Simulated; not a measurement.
# HgC2S2N2: a listed cell, distorted in several ways, part 2 of 2

A set of self-consistent runs on HgC2S2N2 under moves of single atoms, random distortions, distortions that keep the symmetry, other functionals, to map its energy surface near the listed cell.

DFT r2SCAN, scalar-relativistic, plane waves, PAW.

**6. Another functional, on a distorted cell: PBE**

Against the listed cell: strain xx, yy, zz, yz, xz, xy = +0.7, +0.7, +0.7, +0.0, +0.0, +0.0 %.

input.yaml

```yaml
crystal:
  lattice:
    - [4.1175262274, 0.0, 0.0]
    - [-2.0567723852, 5.5605137585, 0.0]
    - [-0.0028774488, -0.4903425654, 6.5846918363]
  atoms:
    - { symbol: Hg, position: [0.010609, 0.003185, 0.999566] }
    - { symbol: C, position: [0.262111, 0.519019, 0.225461] }
    - { symbol: C, position: [0.74083, 0.483907, 0.777581] }
    - { symbol: S, position: [0.138267, 0.25292, 0.326201] }
    - { symbol: S, position: [0.882621, 0.748933, 0.67735] }
    - { symbol: "N", position: [0.352722, 0.711071, 0.158095] }
    - { symbol: "N", position: [0.636789, 0.288524, 0.83967] }
basis:
  ecutwfc: 420
kpoints:
  mp_grid: { grid: [8, 6, 4] }
hamiltonian:
  xc: pbe
scf:
  occupations: { method: gaussian, width: 0.02 }
output:
  forces: true
  stress: true
  eigenvalues: true
  write_density: true
  write_potential: true
  elf: true
  volumetric_format: npy
```

The run is started by

```console
$ dft run input.yaml --threads 1 --pin off --max-ram 2560MiB --backend cpu --events-out ev --progress --plain --runs-dir out
```

Output:

```text
Warning: RAYON_NUM_THREADS=1 ignored (pool sized by the plan → 1); use --threads N
Engine: dft, x86_64-unknown-linux-gnu
Pseudopotentials: kind: paw
Pseudopotential: Hg, paw, valence charge 20, recommended cutoff 420 eV (normal), Hg.paw
Pseudopotential: C, paw, valence charge 4, recommended cutoff 420 eV (normal), C.paw
Pseudopotential: S, paw, valence charge 6, recommended cutoff 420 eV (normal), S.paw
Pseudopotential: N, paw, valence charge 5, recommended cutoff 420 eV (normal), N.paw
Functional definition: PBE
  parameter kappa = 0.804
  parameter beta = 0.06672455060314922
  exchange = pbe_x(kappa = kappa, mu = beta*pi^2/3)
  correlation = pbe_c(beta = beta)
Crystal: 7 atoms, lattice volume = 150.760 Å³
Basis set: ecut = 420 eV, 2911 PW (Γ), exchange–correlation on 60×80×90 points (8 copies of the dense FFT grid, shifted against one another)
Bands: 32, of which v1, the nominal top of the filled ones, is band 25 counted from 1 (24 counted from 0)
Symmetry: 1 space group operations
Space group: P1 (ITA 1), of the structure as read, at distance tolerance 5.3e-5 Å
k-points: 100 of 192 (time reversal used)
Non-local potential: Hg, projectors of the file, l = 0: 3, l = 1: 2, l = 2: 2, l = 3: 1
Non-local potential: C, projectors of the file, l = 0: 2, l = 1: 2, l = 2: 1
Non-local potential: S, projectors of the file, l = 0: 2, l = 1: 2, l = 2: 2
Non-local potential: N, projectors of the file, l = 0: 2, l = 1: 2, l = 2: 1
PAW form: soft (Blöchl's): semilocal exchange-correlation on the pseudo side does not see the compensation charge
PAW one-centre angular grid: Hg, 590 points (default); XC on 64 Gauss nodes
PAW one-centre angular grid: C, 110 points (default); XC on 64 Gauss nodes
PAW one-centre angular grid: S, 110 points (default); XC on 64 Gauss nodes
PAW one-centre angular grid: N, 110 points (default); XC on 64 Gauss nodes
Initial density: superposition of atomic densities (neutral atoms: chi_scale 0, normalization atom), corrected by the library's trained network
Initial wavefunctions: pseudopotential atomic-orbital guess
Functional: x = pbe(κ = 0.804, μ = 0.2195149727645171), c = pbe(β = 0.06672455060314922)
SCF iter   1: F=—  HF=-16885.205270 eV  |F-HF|=—  |Δ(HF+E_count)|=         —  Δρ=2.25e-3  dr2=5.38e-3  ethr=1.77e-3  ⟨swp⟩=6.5  Hψ=15312  notcnv=0
preconditioner: auto → Resta (q_TF=auto, 2.270 Å⁻¹)  ε∞=4.2  [insulator: Δε(μ)=2.025 eV  Ē_g=11.010 eV  σ=0.020 eV  W_gap=1.00  n_scr=26 (ndim 8)  ℏωp=19.6 eV  f_vac=0.144  D(μ)=0.00/eV (n_scr^D=0)  ε∞_Penn≈4.2]
SCF iter   2: F=—  HF=-16885.207346 eV  |F-HF|=—  |Δ(HF+E_count)|=   2.08e-3  Δρ=1.08e-3  dr2=1.37e-3  ethr=1.08e-5  ⟨swp⟩=2.0  Hψ=6641  notcnv=0  defer=159
SCF iter   3: F=—  HF=-16885.208816 eV  |F-HF|=—  |Δ(HF+E_count)|=   1.47e-3  Δρ=5.24e-4  dr2=3.41e-4  ethr=2.75e-6  ⟨swp⟩=2.0  Hψ=3909  notcnv=0  defer=159
SCF iter   4: F=—  HF=-16885.209243 eV  |F-HF|=—  |Δ(HF+E_count)|=   4.27e-4  Δρ=1.17e-4  dr2=2.31e-5  ethr=6.81e-7  ⟨swp⟩=2.0  Hψ=5128  notcnv=0  defer=159
SCF iter   5: F=—  HF=-16885.209283 eV  |F-HF|=—  |Δ(HF+E_count)|=   4.00e-5  Δρ=4.22e-5  dr2=4.55e-6  ethr=4.62e-8  ⟨swp⟩=2.0  Hψ=4739  notcnv=0  defer=159
SCF iter   6: F=—  HF=-16885.209286 eV  |F-HF|=—  |Δ(HF+E_count)|=   2.67e-6  Δρ=1.72e-5  dr2=6.65e-7  ethr=9.10e-9  ⟨swp⟩=2.0  Hψ=5137  notcnv=0  defer=159
SCF iter   7: F=—  HF=-16885.209286 eV  |F-HF|=—  |Δ(HF+E_count)|=   5.10e-7  Δρ=9.98e-6  dr2=1.81e-7  ethr=1.33e-9  ⟨swp⟩=2.0  Hψ=5141  notcnv=0  defer=159
SCF iter   8: F=-16885.209286 eV  HF=-16885.209286 eV  |F-HF|=3.50e-8  |Δ(HF+E_count)|=   1.07e-8  Δρ=5.96e-6  dr2=6.27e-8  ethr=2.00e-10  ⟨swp⟩=13.7  Hψ=22425  notcnv=0
SCF 1 converged in 8 iterations: F = -16885.209286 eV  dr2 = 6.27e-8
SCF converged after 8 iterations
Free energy (F): -16885.209286 eV
Harris-Foulkes:  -16885.209286 eV  (|F-HF|=3.50e-8)
Internal energy: -16885.209286 eV  (E = F + TS)
E sigma→0 (E₀):  -16885.209286 eV
Fermi energy:    3.424064 eV
--- Per-component energies (eV) ---
  E_band       = -735.609979
  E_kinetic    = 1241.607054
  E_local      = -5702.639269  (includes V_loc(G=0)·N_el)
  E_nonlocal   = 281.353844
  E_hartree    = 2321.158885
  E_xc         = -621.590448
  E_vxc        = -695.771082  (∫ρ·V_xc dr)
  E_paw        = -11598.030612  (= ΣΔE_a)
  E_vpaw       = -502.478920  (= ΣTr[D̂ρ^β])
  E_aug_tail   = 0.001136  (compensation charges beyond the density's cutoff)
  E_ewald      = -2807.069876
  E_smearing   = -0.000000  (= −TS)
  E_closure    = 0.000000  (closes the sum)
  Σ components = -16885.209286   (vs F -16885.209286, Δ=0.00e0)
--- Forces (eV/Å), atoms counted from 1 ---
  atom   1  Hg     0.01853131     0.01070489     0.08314135
  atom   2  C     -0.01823718     0.79917197    -0.35302991
  atom   3  C     -0.04114228    -1.14875547     0.37845806
  atom   4  S     -0.02684854     0.03910393    -0.47817016
  atom   5  S     -0.01320410     0.09555205     0.33494873
  atom   6  N      0.02652303    -0.89147261     0.38871469
  atom   7  N      0.05437575     1.09542653    -0.35393392
  max |Σ_I F_I| component: 2.69e-4 eV/Å
--- Stress (GPa, compression-positive) ---
        0.450779       0.003323      -0.016903
        0.003323      -3.085273       0.608015
       -0.016903       0.608014      -1.203630
  P = ⅓ Tr σ = -1.2794 GPa (-12.794 kbar)
--- Band table (eV; the first three rows and the last of 100) ---
  k-point 0: bands = ["-111.1940", "-59.7970", "-59.6251", "-59.5715", "-14.5563", "-14.3808", "-11.3678", "-11.1742", "-5.0648", "-3.8808", "-3.7871", "-3.2685", "-3.2238", "-2.9994", "-2.8824", "-2.1201", "-1.1758", "-0.8807", "-0.7171", "-0.7015", "-0.6553", "0.7039", "1.2794", "1.7546", "2.3269", "4.4436", "6.6640", "6.9060", "7.6929", "8.2601", "8.3292", "8.8652"]
  k-point 1: bands = ["-111.1940", "-59.7970", "-59.6251", "-59.5715", "-14.5447", "-14.3924", "-11.3451", "-11.2017", "-5.0157", "-4.0150", "-3.6762", "-3.2675", "-3.2226", "-2.9996", "-2.8755", "-2.0058", "-1.2326", "-0.9451", "-0.8609", "-0.7285", "-0.7008", "0.8347", "1.2360", "1.7817", "2.3027", "4.7635", "6.7855", "6.9559", "7.7677", "8.2567", "8.3378", "8.7250"]
  k-point 2: bands = ["-111.1940", "-59.7970", "-59.6251", "-59.5715", "-14.5310", "-14.4060", "-11.3067", "-11.2450", "-4.9591", "-4.1137", "-3.6068", "-3.2650", "-3.2213", "-2.9996", "-2.8695", "-1.7644", "-1.4899", "-1.0749", "-0.8295", "-0.7706", "-0.7529", "1.0106", "1.1395", "1.8123", "2.2751", "5.1145", "6.7774", "7.2413", "7.8709", "8.1823", "8.2325", "8.6405"]
  k-point 99: bands = ["-111.1940", "-59.7970", "-59.6251", "-59.5718", "-14.4403", "-14.4275", "-11.3039", "-11.1766", "-4.9017", "-3.9389", "-3.5022", "-3.3683", "-3.3360", "-2.8926", "-2.3206", "-1.9985", "-1.9819", "-1.5024", "-0.8723", "-0.5517", "-0.4543", "0.2359", "1.1374", "1.3748", "1.9039", "4.8326", "6.3799", "7.4011", "7.5634", "7.6190", "7.9813", "9.0425"]
```

It took 70 s on 1 thread of Intel Xeon at 2.70GHz, shared host; peak memory 0.63 GiB.

Density in a lattice plane of the grid's cell (edges 4.12 and 6.60 Å, at 0.003 of the third edge), which holds Hg.

Ten even steps from ' ' (0.00 e/Å³) to '@' (17.10 e/Å³):
```
##++::                  ::++
::::..                    ..
                            
                            
                            
                            
                            
                            
                            
                            
                            
                            
                            
                            
                            
                            
                            
::::..                    ..
##++::                  ::==
@@%%==..                --**
```
Columns run along the first of these edges and rows up along the second, over one cell in 14 and 20 even steps from the bottom left corner. Atoms in the plane (fractional): Hg at (0.01, 1.00).

ELF in the same plane.

Ten even steps from '0' (0.00) to '9' (0.78):
```
87653100013567
66542100002355
33321000001233
22210000000122
33210000000123
33210000000123
32210000000123
11100000000011
00000000000000
00000000000000
00000000000000
22110000000112
33210000000123
43310000000123
33210000000123
22210000000122
33321000001233
66542100002355
87653100013567
98654200013567
```
Columns run along the first of these edges and rows up along the second, over one cell in 14 and 20 even steps from the bottom left corner. Atoms in the plane (fractional): Hg at (0.01, 1.00).

Both are smooth fields of the valence electrons: close to the nuclei they are not physical.

The highest ELF values outside the cores: 0.95 beside S, off the lines to its neighbours, 0.9 Å from S; 0.93 beside N, off the lines to its neighbours, 0.7 Å from N; 0.90 on the C–S line, 0.7 Å from C.

**7. One atom moved**

What differs from the listed cell: atom 6 (N) moved by 0.09 Å.

input.yaml, as its differences from that of step 6:

```diff
@@ -2,5 +2,5 @@
   lattice:
-    - [4.1175262274, 0.0, 0.0]
-    - [-2.0567723852, 5.5605137585, 0.0]
-    - [-0.0028774488, -0.4903425654, 6.5846918363]
+    - [4.0900411509, 0.0, 0.0]
+    - [-2.0430431353, 5.5233965338, 0.0]
+    - [-0.0028582414, -0.4870694586, 6.5407380764]
   atoms:
@@ -11,6 +11,6 @@
     - { symbol: S, position: [0.882621, 0.748933, 0.67735] }
-    - { symbol: "N", position: [0.352722, 0.711071, 0.158095] }
+    - { symbol: "N", position: [0.3533377242, 0.71228439, 0.171854915] }
     - { symbol: "N", position: [0.636789, 0.288524, 0.83967] }
 basis:
-  ecutwfc: 420
+  ecutwfc: 500
 kpoints:
@@ -18,3 +18,3 @@
 hamiltonian:
-  xc: pbe
+  xc: r2scan
 scf:
```

The run is started by

```console
$ dft run input.yaml --threads 1 --pin off --max-ram 2560MiB --backend cpu --events-out ev --progress --plain --runs-dir out
```

Output:

```text
Warning: RAYON_NUM_THREADS=1 ignored (pool sized by the plan → 1); use --threads N
[... 7 set-up lines as earlier in the session ...]
  parameter k0 = 0.174
  parameter k1 = 0.065
  parameter a1 = 4.9479
  exchange = r2scan_x(k0 = k0, k1 = k1, a1 = a1)
  correlation = r2scan_c
Crystal: 7 atoms, lattice volume = 147.761 Å³
Basis set: ecut = 500 eV, 3741 PW (Γ), exchange–correlation on 120×180×192 points (64 copies of the dense FFT grid, shifted against one another)
Bands: 32, of which v1, the nominal top of the filled ones, is band 25 counted from 1 (24 counted from 0)
[... 2 set-up lines as earlier in the session ...]
k-points: 100 of 192 (time reversal used)
[... 5 set-up lines as earlier in the session ...]
PAW frozen core: Hg, regenerated for the run's functional (the file was generated under x = pbe(κ = 0.804, μ = 0.2195149727645171), c = pbe(β = 0.06672455060314922))
PAW frozen core: C, regenerated for the run's functional (the file was generated under x = pbe(κ = 0.804, μ = 0.2195149727645171), c = pbe(β = 0.06672455060314922))
PAW frozen core: S, regenerated for the run's functional (the file was generated under x = pbe(κ = 0.804, μ = 0.2195149727645171), c = pbe(β = 0.06672455060314922))
PAW frozen core: N, regenerated for the run's functional (the file was generated under x = pbe(κ = 0.804, μ = 0.2195149727645171), c = pbe(β = 0.06672455060314922))
PAW one-centre angular grid: Hg, 590 points (default); XC on 160 Gauss nodes
PAW one-centre angular grid: C, 302 points (default); XC on 239 of its mesh's 2573 points in the sphere
PAW one-centre angular grid: S, 302 points (default); XC on 160 Gauss nodes
PAW one-centre angular grid: N, 302 points (default); XC on 160 Gauss nodes
[... 2 set-up lines as earlier in the session ...]
Functional: x = r2scan, c = r2scan; τ floored in thin density (d = 2e-4 eV/Å³)
SCF iter   1: F=—  HF=-16910.320997 eV  |F-HF|=—  |Δ(HF+E_count)|=         —  Δρ=7.03e-3  dr2=6.15e-2  dr2_τ=7.93e-1  ethr=1.77e-3  ⟨swp⟩=6.5  Hψ=15330  notcnv=0
preconditioner: auto → Resta (q_TF=auto, 2.278 Å⁻¹)  ε∞=3.8  [insulator: Δε(μ)=2.320 eV  Ē_g=11.925 eV  σ=0.020 eV  W_gap=1.00  n_scr=24 (ndim 8)  ℏωp=19.8 eV  f_vac=0.136  D(μ)=0.00/eV (n_scr^D=0)  ε∞_Penn≈3.8]
SCF iter   2: F=—  HF=-16910.341013 eV  |F-HF|=—  |Δ(HF+E_count)|=   2.00e-2  Δρ=3.73e-3  dr2=8.92e-3  dr2_τ=1.98e-3  ethr=1.23e-4  ⟨swp⟩=2.8  Hψ=6728  notcnv=0  defer=168
SCF iter   3: F=—  HF=-16910.336529 eV  |F-HF|=—  |Δ(HF+E_count)|=   4.48e-3  Δρ=1.42e-3  dr2=2.17e-3  dr2_τ=4.88e-4  ethr=1.78e-5  ⟨swp⟩=2.0  Hψ=5664  notcnv=0  defer=168
SCF iter   4: F=—  HF=-16910.336073 eV  |F-HF|=—  |Δ(HF+E_count)|=   4.56e-4  Δρ=4.43e-4  dr2=2.79e-4  dr2_τ=3.37e-5  ethr=4.34e-6  ⟨swp⟩=2.0  Hψ=5107  notcnv=0  defer=168
SCF iter   5: F=—  HF=-16910.336064 eV  |F-HF|=—  |Δ(HF+E_count)|=   8.86e-6  Δρ=1.17e-4  dr2=2.64e-5  dr2_τ=2.05e-6  ethr=5.59e-7  ⟨swp⟩=2.8  Hψ=4831  notcnv=0  defer=168
SCF iter   6: F=—  HF=-16910.336077 eV  |F-HF|=—  |Δ(HF+E_count)|=   1.34e-5  Δρ=6.03e-5  dr2=6.86e-6  dr2_τ=8.40e-7  ethr=5.29e-8  ⟨swp⟩=2.0  Hψ=5044  notcnv=0  defer=168
SCF iter   7: F=—  HF=-16910.336078 eV  |F-HF|=—  |Δ(HF+E_count)|=   3.71e-7  Δρ=2.64e-5  dr2=1.21e-6  dr2_τ=1.58e-7  ethr=1.37e-8  ⟨swp⟩=2.0  Hψ=5132  notcnv=0  defer=168
SCF iter   8: F=-16910.336078 eV  HF=-16910.336078 eV  |F-HF|=5.36e-8  |Δ(HF+E_count)|=   2.80e-7  Δρ=6.22e-6  dr2=7.37e-8  dr2_τ=3.95e-9  ethr=2.00e-10  ⟨swp⟩=13.1  Hψ=25722  notcnv=0
SCF 1 converged in 8 iterations: F = -16910.336078 eV  dr2 = 7.37e-8
SCF converged after 8 iterations
Free energy (F): -16910.336078 eV
Harris-Foulkes:  -16910.336078 eV  (|F-HF|=5.36e-8)
Internal energy: -16910.336078 eV  (E = F + TS)
E sigma→0 (E₀):  -16910.336078 eV
Fermi energy:    3.487527 eV
--- Per-component energies (eV) ---
  E_band       = -771.756707
  E_kinetic    = 1243.667726
  E_local      = -5663.188095  (includes V_loc(G=0)·N_el)
  E_nonlocal   = 281.976195
  E_hartree    = 2304.339648
  E_xc         = -595.616808
  E_vxc        = -767.455811  (∫ρ·V_xc dr)
  E_paw        = -11650.236495  (= ΣΔE_a)
  E_vpaw       = -523.279472  (= ΣTr[D̂ρ^β])
  E_aug_tail   = 0.000432  (compensation charges beyond the density's cutoff)
  E_vtau       = 47.839910  (kinetic-family band-sum trace: ∫τ·v_τ [+ j·A + Jᵃ·Aᵃ] dr)
  E_ewald      = -2830.801543
  E_core_change = -0.477138  (= ΣΔE_core)
  E_smearing   = -0.000000  (= −TS)
  E_closure    = 0.000000  (closes the sum)
  Σ components = -16910.336078   (vs F -16910.336078, Δ=0.00e0)
--- Forces (eV/Å), atoms counted from 1 ---
  atom   1  Hg     0.01800723     0.03429524     0.13152805
  atom   2  C      0.03778638    -1.96186560     0.87728594
  atom   3  C     -0.04418752    -1.31529169     0.45733250
  atom   4  S     -0.02096134    -0.24597078    -0.51531220
  atom   5  S     -0.00878573     0.20163986     0.30911008
  atom   6  N     -0.03976320     2.15457193    -0.93701632
  atom   7  N      0.05791000     1.13257532    -0.32288439
  max |Σ_I F_I| component: 4.57e-5 eV/Å
--- Stress (GPa, compression-positive) ---
       -0.609631      -0.068657      -0.001302
       -0.068658       0.254012      -0.924496
       -0.001302      -0.924497      -1.759872
  P = ⅓ Tr σ = -0.7052 GPa (-7.052 kbar)
--- Band table (eV; the first three rows and the last of 100) ---
  k-point 0: bands = ["-113.6468", "-61.6428", "-61.4671", "-61.4153", "-16.0084", "-15.7108", "-12.2260", "-11.9872", "-5.5604", "-4.2909", "-4.2090", "-3.6363", "-3.6085", "-3.3802", "-3.2746", "-2.4657", "-1.5088", "-1.2794", "-1.0971", "-1.0798", "-0.9554", "0.5145", "1.1632", "1.6095", "2.2139", "4.6782", "7.0157", "7.1548", "8.1786", "8.6707", "8.9117", "9.4222"]
  k-point 1: bands = ["-113.6468", "-61.6428", "-61.4671", "-61.4153", "-16.0025", "-15.7167", "-12.2039", "-12.0146", "-5.5086", "-4.4403", "-4.0822", "-3.6359", "-3.6069", "-3.3804", "-3.2674", "-2.3436", "-1.5576", "-1.3069", "-1.2657", "-1.1009", "-1.0348", "0.6497", "1.1117", "1.6408", "2.1855", "5.0067", "7.0571", "7.3268", "8.2459", "8.6881", "8.8671", "9.3104"]
  k-point 2: bands = ["-113.6468", "-61.6428", "-61.4671", "-61.4153", "-15.9962", "-15.7228", "-12.1726", "-12.0511", "-5.4490", "-4.5462", "-4.0051", "-3.6339", "-3.6053", "-3.3805", "-3.2612", "-2.0659", "-1.8510", "-1.4243", "-1.2538", "-1.1240", "-1.1013", "0.8295", "1.0089", "1.6766", "2.1527", "5.3696", "7.0419", "7.6398", "8.3310", "8.7387", "8.8134", "9.0852"]
  k-point 99: bands = ["-113.6468", "-61.6427", "-61.4671", "-61.4157", "-15.9515", "-15.7000", "-12.1577", "-11.9839", "-5.3890", "-4.3449", "-3.8972", "-3.7610", "-3.7369", "-3.2900", "-2.6212", "-2.3982", "-2.3565", "-1.8578", "-1.2604", "-0.9175", "-0.8002", "0.0689", "0.9569", "1.1909", "1.7545", "5.1319", "6.7776", "7.6934", "7.9427", "8.1595", "8.3424", "9.4897"]
```

Run time: 1.8 min. Hardware: 1 thread of Intel Xeon at 2.70GHz, shared host; peak memory 0.88 GiB.

Density in a lattice plane of the grid's cell (edges 4.09 and 6.56 Å, at 0.003 of the third edge), which holds Hg.

Ten even steps from ' ' (0.00 e/Å³) to '@' (17.01 e/Å³):
```
##++--                  ::++
::::..                    ::
                            
                            
                            
                            
                            
                            
                            
                            
                            
                            
                            
                            
                            
                            
                            
::::..                    ..
##++::                  ::++
@@%%==..                --##
```
Columns run along the first of these edges and rows up along the second, over one cell in 14 and 20 even steps from the bottom left corner. Atoms in the plane (fractional): Hg at (0.01, 1.00).

ELF in the same plane.

Values, 12 rows by 8 columns:
```
0.53 0.48 0.30 0.07 0.02 0.05 0.27 0.46
0.26 0.23 0.13 0.03 0.05 0.03 0.11 0.22
0.28 0.21 0.07 0.02 0.03 0.02 0.06 0.21
0.28 0.23 0.08 0.01 0.01 0.01 0.07 0.24
0.10 0.08 0.03 0.01 0.00 0.01 0.03 0.08
0.01 0.01 0.01 0.00 0.00 0.00 0.01 0.01
0.13 0.11 0.05 0.01 0.00 0.01 0.04 0.11
0.32 0.27 0.10 0.01 0.01 0.01 0.08 0.27
0.30 0.24 0.08 0.02 0.02 0.01 0.06 0.22
0.25 0.22 0.13 0.03 0.04 0.03 0.11 0.22
0.53 0.48 0.30 0.07 0.02 0.05 0.27 0.46
0.77 0.54 0.40 0.13 0.01 0.09 0.36 0.52
```
Columns run along the first of these edges and rows up along the second, over one cell in 8 and 12 even steps from the bottom left corner. Atoms in the plane (fractional): Hg at (0.01, 1.00).

Both are smooth fields of the valence electrons: close to the nuclei they are not physical.

The highest ELF values outside the cores: 0.96 beside S, off the lines to its neighbours, 0.8 Å from S; 0.94 beside N, off the lines to its neighbours, 0.7 Å from N; 0.90 on the C–S line, 0.7 Å from C.

**8. Summary of results**

This closing draws on all 2 parts.

```
step                                          case  energy (meV/atom)  pressure (GPa)  largest force (eV/Å)  gap on the mesh (eV)
                                       listed cell                  0            -2.2                  1.38                  2.41
   4               a change within the space group             +546.2            16.4                 36.07                  1.56
   5            a random distortion, cell strained             +455.2             6.9                 26.39                  1.88
   6  another functional, on a distorted cell: PBE                n/a            -1.3                  1.21                  2.04
   7                                one atom moved               +4.1            -0.7                  2.35                  2.38
```

Energies are counted from the listed cell, with the smearing taken to zero. Other atoms or functionals have another zero of energy (n/a). 

**Reading.** The listed cell carries -2.2 GPa and forces up to 1.38 eV/Å at this level, so it is not this functional's equilibrium. The comparable points lie above the listed cell. The costliest is step 4, at 546 meV/atom. Among the distorted cells of the listed formula and level the largest force, 36.07 eV/Å, acts on C3 in step 4. Among the distorted cells of the listed formula and level the gap runs from 1.56 eV to 2.38 eV. These runs have no spin-orbit coupling; with Hg it would split and shift bands. Where forces pass 15 eV/Å atoms stand far too close, the PAW spheres overlap strongly and those numbers are rough.

The gaps are Kohn-Sham values of a semilocal functional, not quasiparticle or optical gaps. Such gaps usually fall short of the measured ones; spin-orbit coupling, left out here, narrows gaps with Hg, so the two errors partly cancel.
